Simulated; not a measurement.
**CH6BNSi: one molecule under many settings**

Aim: run CH6BNSi under a spread of inputs, and see what each costs and gives.

Method: the settings change from run to run; program: unnamed code, Gaussian basis.

### Step 1. The molecule

The geometry comes from an earlier relaxation with PBE0-D4 in a triple-zeta def2 set; it is a stationary point, not always the lowest conformer.

SMILES `NB1C[SiH2]1`, 10 atoms, charge 0, spin multiplicity 1.

Atoms are counted from 1 here; the program's logs count them from 0.

Bond lengths: N1–B2 1.375 Å, N1–H5 1.006 Å, N1–H6 1.008 Å, B2–C3 1.561 Å, B2–Si4 1.945 Å, C3–Si4 1.905 Å, C3–H7 1.090 Å, C3–H8 1.090 Å, Si4–H9 1.484 Å, Si4–H10 1.484 Å. Angles: B2–N1–H5 123.0°, B2–N1–H6 123.0°, H5–N1–H6 114.1°, N1–B2–C3 139.1°, N1–B2–Si4 156.1°, C3–B2–Si4 64.8°, B2–C3–Si4 67.4°, B2–C3–H7 118.6°, B2–C3–H8 118.2°, Si4–C3–H7 118.0°, Si4–C3–H8 117.3°, H7–C3–H8 111.2°, B2–Si4–C3 47.8°, B2–Si4–H9 123.1°, B2–Si4–H10 123.3°, C3–Si4–H9 116.4°, C3–Si4–H10 116.3°, H9–Si4–H10 112.3°.

### Step 2. wB97X-V/cc-pVDZ

This run has finite nuclei, high accuracy.

Input file in.yaml:

```yaml
crystal:
  periodic: [false, false, false]
  atoms:
    - {symbol: N, position_ang: [-1.521884, 0.446515, -1.056729]}
    - {symbol: B, position_ang: [-0.407216, 0.188571, -0.293785]}
    - {symbol: C, position_ang: [0.369171, -1.035232, 0.285615]}
    - {symbol: Si, position_ang: [1.165292, 0.628333, 0.762317]}
    - {symbol: H, position_ang: [-1.817649, 1.377577, -1.296058]}
    - {symbol: H, position_ang: [-2.114783, -0.280890, -1.425631]}
    - {symbol: H, position_ang: [-0.099469, -1.623728, 1.074504]}
    - {symbol: H, position_ang: [0.918473, -1.672131, -0.408293]}
    - {symbol: H, position_ang: [1.098517, 1.003819, 2.196088]}
    - {symbol: H, position_ang: [2.492747, 0.916065, 0.165070]}
basis:
  gaussian: {orbitals: cc-pVDZ, nuclear_model: gaussian}
hamiltonian: {xc: {name: wB97X-V}}
accuracy: high
output: {forces: true}
```

The run is started by

```bash
$ dft run in.yaml --threads 2 --pin off --events-out ev --progress --plain --max-ram 4352MiB
```

Log, shortened:

```text
Functional definition: wB97X-V
  name "wB97X-V"
  cite "Mardirossian & Head-Gordon, Phys. Chem. Chem. Phys. 16, 9904 (2014) doi:10.1039/C3CP54374A"
  cite "Becke, J. Chem. Phys. 107, 8554 (1997) doi:10.1063/1.475007"
  cite "Vydrov & Van Voorhis, J. Chem. Phys. 133, 244103 (2010) doi:10.1063/1.3521275"
[...]
      + integral(e_c_pw_opposite_spin*poly(b97_u_opposite, cos0, cos1)) + vv10(b, c)
2130 factors; integrals over basis functions are off by at most 3.5e-9 eV
400 factors; integrals over basis functions are off by at most 2.1e-9 eV
[...]
mean field -11176.18886583 eV, -410.7173653263 hartree, gradient 8.8e-8 eV, S^2 0.000000; 0 other end points of the search recorded, 0 dependent functions left out
[...]
reference -11176.18886565 eV, -410.7173653197 hartree; 19, 19 occupied and 71, 71 virtual orbitals, 2130 factors
Total energy: -11176.18886565 eV, -410.7173653197 hartree
Atom 0 at    -1.521884     0.446515    -1.056729 Å, force    -0.050338     0.012710    -0.034472 eV/Å
Atom 1 at    -0.407216     0.188571    -0.293785 Å, force     0.008532     0.090699    -0.001656 eV/Å
Atom 2 at     0.369171    -1.035232     0.285615 Å, force     0.035210    -0.102170     0.025569 eV/Å
Atom 3 at     1.165292     0.628333     0.762317 Å, force     0.138238     0.197532     0.084856 eV/Å
Atom 4 at    -1.817649     1.377577    -1.296058 Å, force    -0.097794     0.315801    -0.077442 eV/Å
Atom 5 at    -2.114783    -0.280890    -1.425631 Å, force    -0.169613    -0.239547    -0.106236 eV/Å
Atom 6 at    -0.099469    -1.623728     1.074504 Å, force    -0.173069    -0.174194     0.260737 eV/Å
Atom 7 at     0.918473    -1.672131    -0.408293 Å, force     0.170772    -0.190809    -0.246004 eV/Å
Atom 8 at     1.098517     1.003819     2.196088 Å, force    -0.016585     0.051774     0.174177 eV/Å
Atom 9 at     2.492747     0.916065     0.165070 Å, force     0.154647     0.038205    -0.079528 eV/Å
Dipole moment:    -0.431087    -0.014299    -0.292101 e Å
```

Wall time 40 s (2 threads of Arm Neoverse V1, shared host); peak memory 0.48 GiB.

Largest force 0.358 eV/Å, dipole 2.50 D.

### Step 3. RPBE/def2-mTZVP

Set apart from the defaults: finite nuclei.

Edit in.yaml of step 2 so:

```diff
@@ -14,5 +14,4 @@
 basis:
-  gaussian: {orbitals: cc-pVDZ, nuclear_model: gaussian}
-hamiltonian: {xc: {name: wB97X-V}}
-accuracy: high
+  gaussian: {orbitals: def2-mTZVP, nuclear_model: gaussian}
+hamiltonian: {xc: {name: RPBE}}
 output: {forces: true}
```

Same command.

Log, shortened:

```text
Functional definition: RPBE
  name "RPBE"
  cite "Hammer, Hansen & Nørskov, Phys. Rev. B 59, 7413 (1999) doi:10.1103/PhysRevB.59.7413"
  cite "Perdew, Burke & Ernzerhof, Phys. Rev. Lett. 77, 3865 (1996) doi:10.1103/PhysRevLett.77.3865"
[...]
974 factors; their error is unknown
[...]
mean field -11178.85634588 eV, -410.8153934102 hartree, gradient 3.6e-5 eV, S^2 0.000000; 0 other end points of the search recorded, 0 dependent functions left out
[...]
reference -11178.85639017 eV, -410.8153950376 hartree; 19, 19 occupied and 78, 78 virtual orbitals, 974 factors
Total energy: -11178.85639017 eV, -410.8153950376 hartree
Atom 0 at    -1.521884     0.446515    -1.056729 Å, force    -0.031306     0.065974    -0.023101 eV/Å
Atom 1 at    -0.407216     0.188571    -0.293785 Å, force     0.185857    -0.048641     0.123370 eV/Å
Atom 2 at     0.369171    -1.035232     0.285615 Å, force    -0.098911    -0.206313    -0.064478 eV/Å
Atom 3 at     1.165292     0.628333     0.762317 Å, force     0.217189     0.352450     0.133303 eV/Å
Atom 4 at    -1.817649     1.377577    -1.296058 Å, force    -0.219789     0.474807    -0.166755 eV/Å
Atom 5 at    -2.114783    -0.280890    -1.425631 Å, force    -0.362338    -0.357973    -0.231044 eV/Å
Atom 6 at    -0.099469    -1.623728     1.074504 Å, force    -0.100716    -0.202237     0.213776 eV/Å
Atom 7 at     0.918473    -1.672131    -0.408293 Å, force     0.152202    -0.216004    -0.159488 eV/Å
Atom 8 at     1.098517     1.003819     2.196088 Å, force     0.003811     0.078207     0.271148 eV/Å
Atom 9 at     2.492747     0.916065     0.165070 Å, force     0.254001     0.059730    -0.096729 eV/Å
Dipole moment:    -0.424409    -0.031818    -0.286877 e Å
```

It took 1.6 s on 2 threads of Arm Neoverse V1, shared host.

Largest force 0.559 eV/Å, dipole 2.47 D.

### Step 4. HF/def2-SVP

Options: density fitting with def2-universal-jkfit, finite nuclei.

Edit in.yaml of step 3 so:

```diff
@@ -14,4 +14,4 @@
 basis:
-  gaussian: {orbitals: def2-mTZVP, nuclear_model: gaussian}
-hamiltonian: {xc: {name: RPBE}}
+  gaussian: {orbitals: def2-SVP, fitting: {mean_field: def2-universal-jkfit}, nuclear_model: gaussian}
+hamiltonian: {xc: {name: HF}}
 output: {forces: true}
```

The command is unchanged.

Log, shortened:

```text
Functional definition: HF
  name "HF"
  cite "Fock, Z. Phys. 61, 126 (1930) doi:10.1007/BF01340294"
  parent pbe
[...]
463 factors; integrals over basis functions are off by at most 3.4e-1 eV
[...]
mean field -11135.75165679 eV, -409.2313253035 hartree, gradient 7.2e-6 eV, S^2 0.000000; 0 other end points of the search recorded, 0 dependent functions left out
[...]
reference -11135.75165679 eV, -409.2313253035 hartree; 19, 19 occupied and 71, 71 virtual orbitals, 463 factors
Total energy: -11135.75165679 eV, -409.2313253035 hartree
Atom 0 at    -1.521884     0.446515    -1.056729 Å, force    -0.490031     0.079556    -0.334368 eV/Å
Atom 1 at    -0.407216     0.188571    -0.293785 Å, force    -0.291883     0.238793    -0.210469 eV/Å
Atom 2 at     0.369171    -1.035232     0.285615 Å, force     0.226320    -0.398707     0.164333 eV/Å
Atom 3 at     1.165292     0.628333     0.762317 Å, force     0.373613     0.140866     0.248606 eV/Å
Atom 4 at    -1.817649     1.377577    -1.296058 Å, force     0.101633    -0.332564     0.084500 eV/Å
Atom 5 at    -2.114783    -0.280890    -1.425631 Å, force     0.236320     0.267844     0.146010 eV/Å
Atom 6 at    -0.099469    -1.623728     1.074504 Å, force    -0.052444    -0.006431    -0.004754 eV/Å
Atom 7 at     0.918473    -1.672131    -0.408293 Å, force    -0.028897    -0.008708    -0.045814 eV/Å
Atom 8 at     1.098517     1.003819     2.196088 Å, force     0.021181     0.007436    -0.107120 eV/Å
Atom 9 at     2.492747     0.916065     0.165070 Å, force    -0.095813     0.011914     0.059075 eV/Å
Dipole moment:    -0.390695     0.015419    -0.265988 e Å
```

Wall time 0.35 s (2 threads of Arm Neoverse V1, shared host).

Largest force 0.599 eV/Å, dipole 2.27 D.

### Step 5. B2GP-PLYP/6-31G*

This run has density fitting with def2-universal-jkfit.

Edit in.yaml of step 4 so:

```diff
@@ -14,4 +14,3 @@
 basis:
-  gaussian: {orbitals: def2-SVP, fitting: {mean_field: def2-universal-jkfit}, nuclear_model: gaussian}
-hamiltonian: {xc: {name: HF}}
-output: {forces: true}
+  gaussian: {orbitals: "6-31G*", fitting: {mean_field: def2-universal-jkfit}}
+hamiltonian: {xc: {name: B2GP-PLYP}}
```

The command is unchanged.

Log, shortened:

```text
Functional definition: B2GP-PLYP
  name "B2GP-PLYP"
  cite "Karton, Tarnopolsky, Lamère, Schatz & Martin, J. Phys. Chem. A 112, 12868 (2008) doi:10.1021/jp801805p"
  cite "Becke, Phys. Rev. A 38, 3098 (1988) doi:10.1103/PhysRevA.38.3098"
  cite "Lee, Yang & Parr, Phys. Rev. B 37, 785 (1988) doi:10.1103/PhysRevB.37.785"
[...]
463 factors; integrals over basis functions are off by at most 7.6e-2 eV
[...]
mean field -11162.72645809 eV, -410.2226309670 hartree, gradient 4.9e-6 eV, S^2 0.000000; 0 other end points of the search recorded, 0 dependent functions left out
8 core orbitals not correlated: weight in the atoms' cores, before any rotation towards them, 1.000 or more for the frozen orbitals, at most 0.000 for the correlated occupied ones
reference -11162.72656833 eV, -410.2226350183 hartree; 11, 11 occupied and 57, 57 virtual orbitals, 463 factors
second order -14.31127794 eV of doubles, -0.00000000 eV of singles
Total energy: -11167.87862839 eV, -410.4119697332 hartree
```

Wall time 1.4 s (2 threads of Arm Neoverse V1, shared host).

### Step 6. PBE0/6-31G*

Edit in.yaml of step 5 so:

```diff
@@ -14,3 +14,3 @@
 basis:
-  gaussian: {orbitals: "6-31G*", fitting: {mean_field: def2-universal-jkfit}}
-hamiltonian: {xc: {name: B2GP-PLYP}}
+  gaussian: {orbitals: "6-31G*"}
+hamiltonian: {xc: {name: PBE0}}
```

Launched as before.

Log:

```text
Functional definition: PBE0
  name "PBE0"
  cite "Adamo & Barone, J. Chem. Phys. 110, 6158 (1999) doi:10.1063/1.478522"
  cite "Perdew, Burke & Ernzerhof, Phys. Rev. Lett. 77, 3865 (1996) doi:10.1103/PhysRevLett.77.3865"
  parent pbe
  parameter a = 0.25
  parameter kappa = 0.804
  parameter beta = 0.06672455060314922
  exchange = (1 - a)*pbe_x(kappa = kappa, mu = beta*pi^2/3) + a*exact_x
  correlation = pbe_c(beta = beta)
777 factors; integrals over basis functions are off by at most 7.1e-4 eV
mean field evaluation 1: about -11162.9718 eV, gradient 5.7e1 eV
mean field evaluation 2: about -11157.5966 eV, gradient 7.1e1 eV
mean field evaluation 4: about -11170.1194 eV, gradient 2.1e0 eV
mean field evaluation 8: about -11170.3525 eV, gradient 2.6e-1 eV
mean field evaluation 16: about -11170.3527 eV, gradient 1.9e-5 eV
mean field -11170.35272395 eV, -410.5028910681 hartree, gradient 1.9e-5 eV, S^2 0.000000; 0 other end points of the search recorded, 0 dependent functions left out
reference -11170.35274870 eV, -410.5028919775 hartree; 19, 19 occupied and 57, 57 virtual orbitals, 777 factors
Total energy: -11170.35274870 eV, -410.5028919775 hartree
```

Run time: 1.2 s. Hardware: 2 threads of Arm Neoverse V1, shared host.

### Step 7. rPW86-PBE/STO-3G

Set apart from the defaults: multiplicity 3.

Edit in.yaml of step 6 so:

```diff
@@ -14,3 +14,5 @@
 basis:
-  gaussian: {orbitals: "6-31G*"}
-hamiltonian: {xc: {name: PBE0}}
+  gaussian: {orbitals: STO-3G}
+magnetization: {spin_polarized: true, initial_magnetization: 2}
+hamiltonian: {xc: {name: rPW86-PBE}}
+output: {forces: true}
```

Same command.

Log, shortened:

```text
Functional definition: rPW86-PBE
  name "rPW86-PBE"
  cite "Murray, Lee & Langreth, J. Chem. Theory Comput. 5, 2754 (2009) doi:10.1021/ct900365q"
  cite "Perdew, Burke & Ernzerhof, Phys. Rev. Lett. 77, 3865 (1996) doi:10.1103/PhysRevLett.77.3865"
  parent pbe
[...]
377 factors; integrals over basis functions are off by at most 8.0e-5 eV
[...]
mean field -11055.15745696 eV, -406.2695430883 hartree, gradient 6.6e-6 eV, S^2 2.003370; 5 other end points of the search recorded, 0 dependent functions left out
[...]
reference -11055.15753412 eV, -406.2695459242 hartree; 20, 18 occupied and 10, 12 virtual orbitals, 377 factors
Total energy: -11055.15753412 eV, -406.2695459242 hartree
Atom 0 at    -1.521884     0.446515    -1.056729 Å, force    -1.303109     1.407036    -0.938052 eV/Å
Atom 1 at    -0.407216     0.188571    -0.293785 Å, force     2.076600    -1.972541     1.367257 eV/Å
Atom 2 at     0.369171    -1.035232     0.285615 Å, force     0.785141     2.091342     0.158827 eV/Å
Atom 3 at     1.165292     0.628333     0.762317 Å, force     0.099030    -1.821895     0.399030 eV/Å
Atom 4 at    -1.817649     1.377577    -1.296058 Å, force    -0.797799     1.628578    -0.788580 eV/Å
Atom 5 at    -2.114783    -0.280890    -1.425631 Å, force    -1.079077    -1.184893    -0.442675 eV/Å
Atom 6 at    -0.099469    -1.623728     1.074504 Å, force    -0.370776    -0.370766     0.851836 eV/Å
Atom 7 at     0.918473    -1.672131    -0.408293 Å, force     0.636971    -0.476208    -0.544274 eV/Å
Atom 8 at     1.098517     1.003819     2.196088 Å, force     0.160997     0.307029    -0.199704 eV/Å
Atom 9 at     2.492747     0.916065     0.165070 Å, force    -0.207977     0.392318     0.136335 eV/Å
Dipole moment:     0.025234     0.287809     0.002202 e Å
```

Run time: 7 s. Hardware: 2 threads of Arm Neoverse V1, shared host.

Largest force 3.174 eV/Å, dipole 1.39 D, ⟨S²⟩ 2.003.

### Step 8. r2SCANh/ANO-RCC-VTZP

Set apart from the defaults: D3(BJ) dispersion, the search for lower states set to full.

Edit in.yaml of step 7 so:

```diff
@@ -14,5 +14,4 @@
 basis:
-  gaussian: {orbitals: STO-3G}
-magnetization: {spin_polarized: true, initial_magnetization: 2}
-hamiltonian: {xc: {name: rPW86-PBE}}
-output: {forces: true}
+  gaussian: {orbitals: ANO-RCC-VTZP}
+hamiltonian: {xc: {name: r2SCANh}, dispersion: d3bj}
+scf: {lower_state_search: full}
```

Same command.

Log, shortened:

```text
Warning: the engine holds no damping parameters fitted to this dispersion correction and functional, so the run takes those fitted to r2scanh beside the three-body term, which d3bj leaves out (hamiltonian.dispersion, under Limitations)
Functional definition: r2SCANh
  name "r2SCANh"
  cite "Bursch, Neugebauer, Ehlert & Grimme, J. Chem. Phys. 156, 134105 (2022) doi:10.1063/5.0086040"
  cite "Furness, Kaplan, Ning, Perdew & Sun, J. Phys. Chem. Lett. 11, 8208 (2020) doi:10.1021/acs.jpclett.0c02405"
  cite "Furness, Kaplan, Ning, Perdew & Sun, J. Phys. Chem. Lett. 11, 9248 (2020) doi:10.1021/acs.jpclett.0c03077"
  parent r2scan
[...]
1407 factors; their error is unknown
[...]
mean field -11195.23179798 eV, -411.4171801753 hartree, gradient 4.3e-5 eV, S^2 0.000000; 0 other end points of the search recorded, 0 dependent functions left out
reference -11195.23181755 eV, -411.4171808945 hartree; 19, 19 occupied and 189, 189 virtual orbitals, 1407 factors
Total energy: -11195.28624439 eV, -411.4191810439 hartree
Relativity: scalar
```

Wall time 12 s (2 threads of Arm Neoverse V1, shared host); peak memory 0.45 GiB.

### Step 9. B3LYP/def2-TZVPD

Set apart from the defaults: multiplicity 3, density fitting with def2-universal-jkfit, a point charge of -1.00 e beside it, D4 dispersion.

Edit in.yaml of step 8 so:

```diff
@@ -14,4 +14,4 @@
 basis:
-  gaussian: {orbitals: ANO-RCC-VTZP}
-hamiltonian: {xc: {name: r2SCANh}, dispersion: d3bj}
-scf: {lower_state_search: full}
+  gaussian: {orbitals: def2-TZVPD, fitting: {mean_field: def2-universal-jkfit}, point_charges: [{charge: -1.00, position_ang: [6.246, -0.718, 0.995]}]}
+magnetization: {spin_polarized: true, initial_magnetization: 2}
+hamiltonian: {xc: {name: B3LYP}, dispersion: d4}
```

Launched as before.

Log, shortened:

```text
Functional definition: B3LYP
  name "B3LYP"
  cite "Stephens, Devlin, Chabalowski & Frisch, J. Phys. Chem. 98, 11623 (1994) doi:10.1021/j100096a001"
  cite "Becke, Phys. Rev. A 38, 3098 (1988) doi:10.1103/PhysRevA.38.3098"
  cite "Lee, Yang & Parr, Phys. Rev. B 37, 785 (1988) doi:10.1103/PhysRevB.37.785"
  cite "Vosko, Wilk & Nusair, Can. J. Phys. 58, 1200 (1980) doi:10.1139/p80-159"
[...]
463 factors; integrals over basis functions are off by at most 6.1e-1 eV
[...]
mean field -11177.37899088 eV, -410.7611016152 hartree, gradient 7.7e-5 eV, S^2 2.003909; 2 other end points of the search recorded, 0 dependent functions left out
reference -11177.37930325 eV, -410.7611130946 hartree; 20, 18 occupied and 188, 190 virtual orbitals, 463 factors
Total energy: -11177.66983570 eV, -410.7717899653 hartree
```

It took 8.5 s on 2 threads of Arm Neoverse V1, shared host.

⟨S²⟩ 2.004.

### Step 10. B2PLYP/pcseg-2


Input file in.yaml:

```yaml
crystal:
  periodic: [false, false, false]
  atoms:
    - {symbol: N, position_ang: [-1.478993, 0.355642, -1.109503]}
    - {symbol: B, position_ang: [-0.306331, 0.308295, -0.270334]}
    - {symbol: C, position_ang: [0.627487, -0.790147, 0.406866]}
    - {symbol: Si, position_ang: [1.214675, 0.603374, 0.941337]}
    - {symbol: H, position_ang: [-1.768986, 1.582345, -1.244510]}
    - {symbol: H, position_ang: [-2.059863, -0.531424, -1.397578]}
    - {symbol: H, position_ang: [-0.008708, -1.577941, 1.221058]}
    - {symbol: H, position_ang: [0.821065, -2.123118, -0.102915]}
    - {symbol: H, position_ang: [1.048988, 0.996159, 1.879797]}
    - {symbol: H, position_ang: [2.557044, 1.015398, 0.098554]}
basis:
  gaussian: {orbitals: pcseg-2}
hamiltonian: {xc: {name: B2PLYP}}
output: {forces: true}
```

The command is unchanged.

Log, shortened:

```text
Functional definition: B2PLYP
  name "B2PLYP"
  cite "Grimme, J. Chem. Phys. 124, 034108 (2006) doi:10.1063/1.2148954"
  cite "Becke, Phys. Rev. A 38, 3098 (1988) doi:10.1103/PhysRevA.38.3098"
  cite "Lee, Yang & Parr, Phys. Rev. B 37, 785 (1988) doi:10.1103/PhysRevB.37.785"
[...]
1228 factors; integrals over basis functions are off by at most 8.8e-4 eV
[...]
mean field -11159.25785830 eV, -410.0951622757 hartree, gradient 4.0e-6 eV, S^2 0.000000; 0 other end points of the search recorded, 0 dependent functions left out
8 core orbitals not correlated: weight in the atoms' cores, before any rotation towards them, 1.000 or more for the frozen orbitals, at most 0.000 for the correlated occupied ones
reference -11159.25805692 eV, -410.0951695751 hartree; 11, 11 occupied and 189, 189 virtual orbitals, 1228 factors
second order -20.81988131 eV of doubles, -0.00000000 eV of singles
[...]
Atom 0 at    -1.478993     0.355642    -1.109503 Å, force     0.285598     3.115467     0.684129 eV/Å
Atom 1 at    -0.306331     0.308295    -0.270334 Å, force    -0.829962    -1.158721    -0.394615 eV/Å
Atom 2 at     0.627487    -0.790147     0.406866 Å, force    -5.936970   -13.705236    -2.135680 eV/Å
Atom 3 at     1.214675     0.603374     0.941337 Å, force     7.970196    -1.389701   -21.912440 eV/Å
Atom 4 at    -1.768986     1.582345    -1.244510 Å, force     0.279005    -5.737668     0.047044 eV/Å
Atom 5 at    -2.059863    -0.531424    -1.397578 Å, force     1.282405     3.088832     0.507450 eV/Å
Atom 6 at    -0.008708    -1.577941     1.221058 Å, force     1.233115     2.790448    -1.653147 eV/Å
Atom 7 at     0.821065    -2.123118    -0.102915 Å, force     0.382414     4.080772     0.945474 eV/Å
Atom 8 at     1.048988     0.996159     1.879797 Å, force    -3.252813     9.083202    22.473019 eV/Å
Atom 9 at     2.557044     1.015398     0.098554 Å, force    -1.412989    -0.167394     1.438767 eV/Å
Dipole moment:    -0.387005    -0.119824     0.066935 e Å
```

Wall time 16 s (2 threads of Arm Neoverse V1, shared host); peak memory 0.64 GiB.

Largest force 24.457 eV/Å, dipole 1.97 D.

### Step 11. All runs side by side

```csv
level,charge,multiplicity,geometry,functions,energy (eV),time
wB97X-V/cc-pVDZ,0,1,relaxed,90,-11176.189,40 s
RPBE/def2-mTZVP,0,1,relaxed,97,-11178.856,1.6 s
HF/def2-SVP,0,1,relaxed,90,-11135.752,0.35 s
B2GP-PLYP/6-31G*,0,1,relaxed,76,-11167.879,1.4 s
PBE0/6-31G*,0,1,relaxed,76,-11170.353,1.2 s
rPW86-PBE/STO-3G,0,3,relaxed,30,-11055.158,7 s
r2SCANh/ANO-RCC-VTZP,0,1,relaxed,208,-11195.286,12 s
B3LYP/def2-TZVPD,0,3,"relaxed, point charge",208,-11177.670,8.5 s
B2PLYP/pcseg-2,0,1,shaken,208,-11164.879,16 s
```

### Step 12. Summary of results

| quantity | value |
| --- | --- |
| runs | 9 |
| quickest | HF/def2-SVP, 0.35 s |
| slowest | wB97X-V/cc-pVDZ, 40 s |
| spread of total energies, same state and geometry | 59.5 eV |
| dipole, same state and geometry | 2.27 to 2.50 D |

wB97X-V/cc-pVDZ took 114 times as long as HF/def2-SVP. The jobs differ in tasks and options as well as level. The totals spread over 60 eV; they can't be compared across methods or bases. Some of these runs are scalar-relativistic and others not, which shifts the totals of all-electron atoms past neon by eV; core potentials, where a basis has them, take the core out of the total altogether. At the PBE0-D4/def2-TZVP geometry and in the same state, runs without warnings or point charges leave forces up to 0.60 eV/Å (HF/def2-SVP), against 24.5 eV/Å where the atoms were moved. At that geometry and state the dipole changes by 10 % between the lowest and highest value.
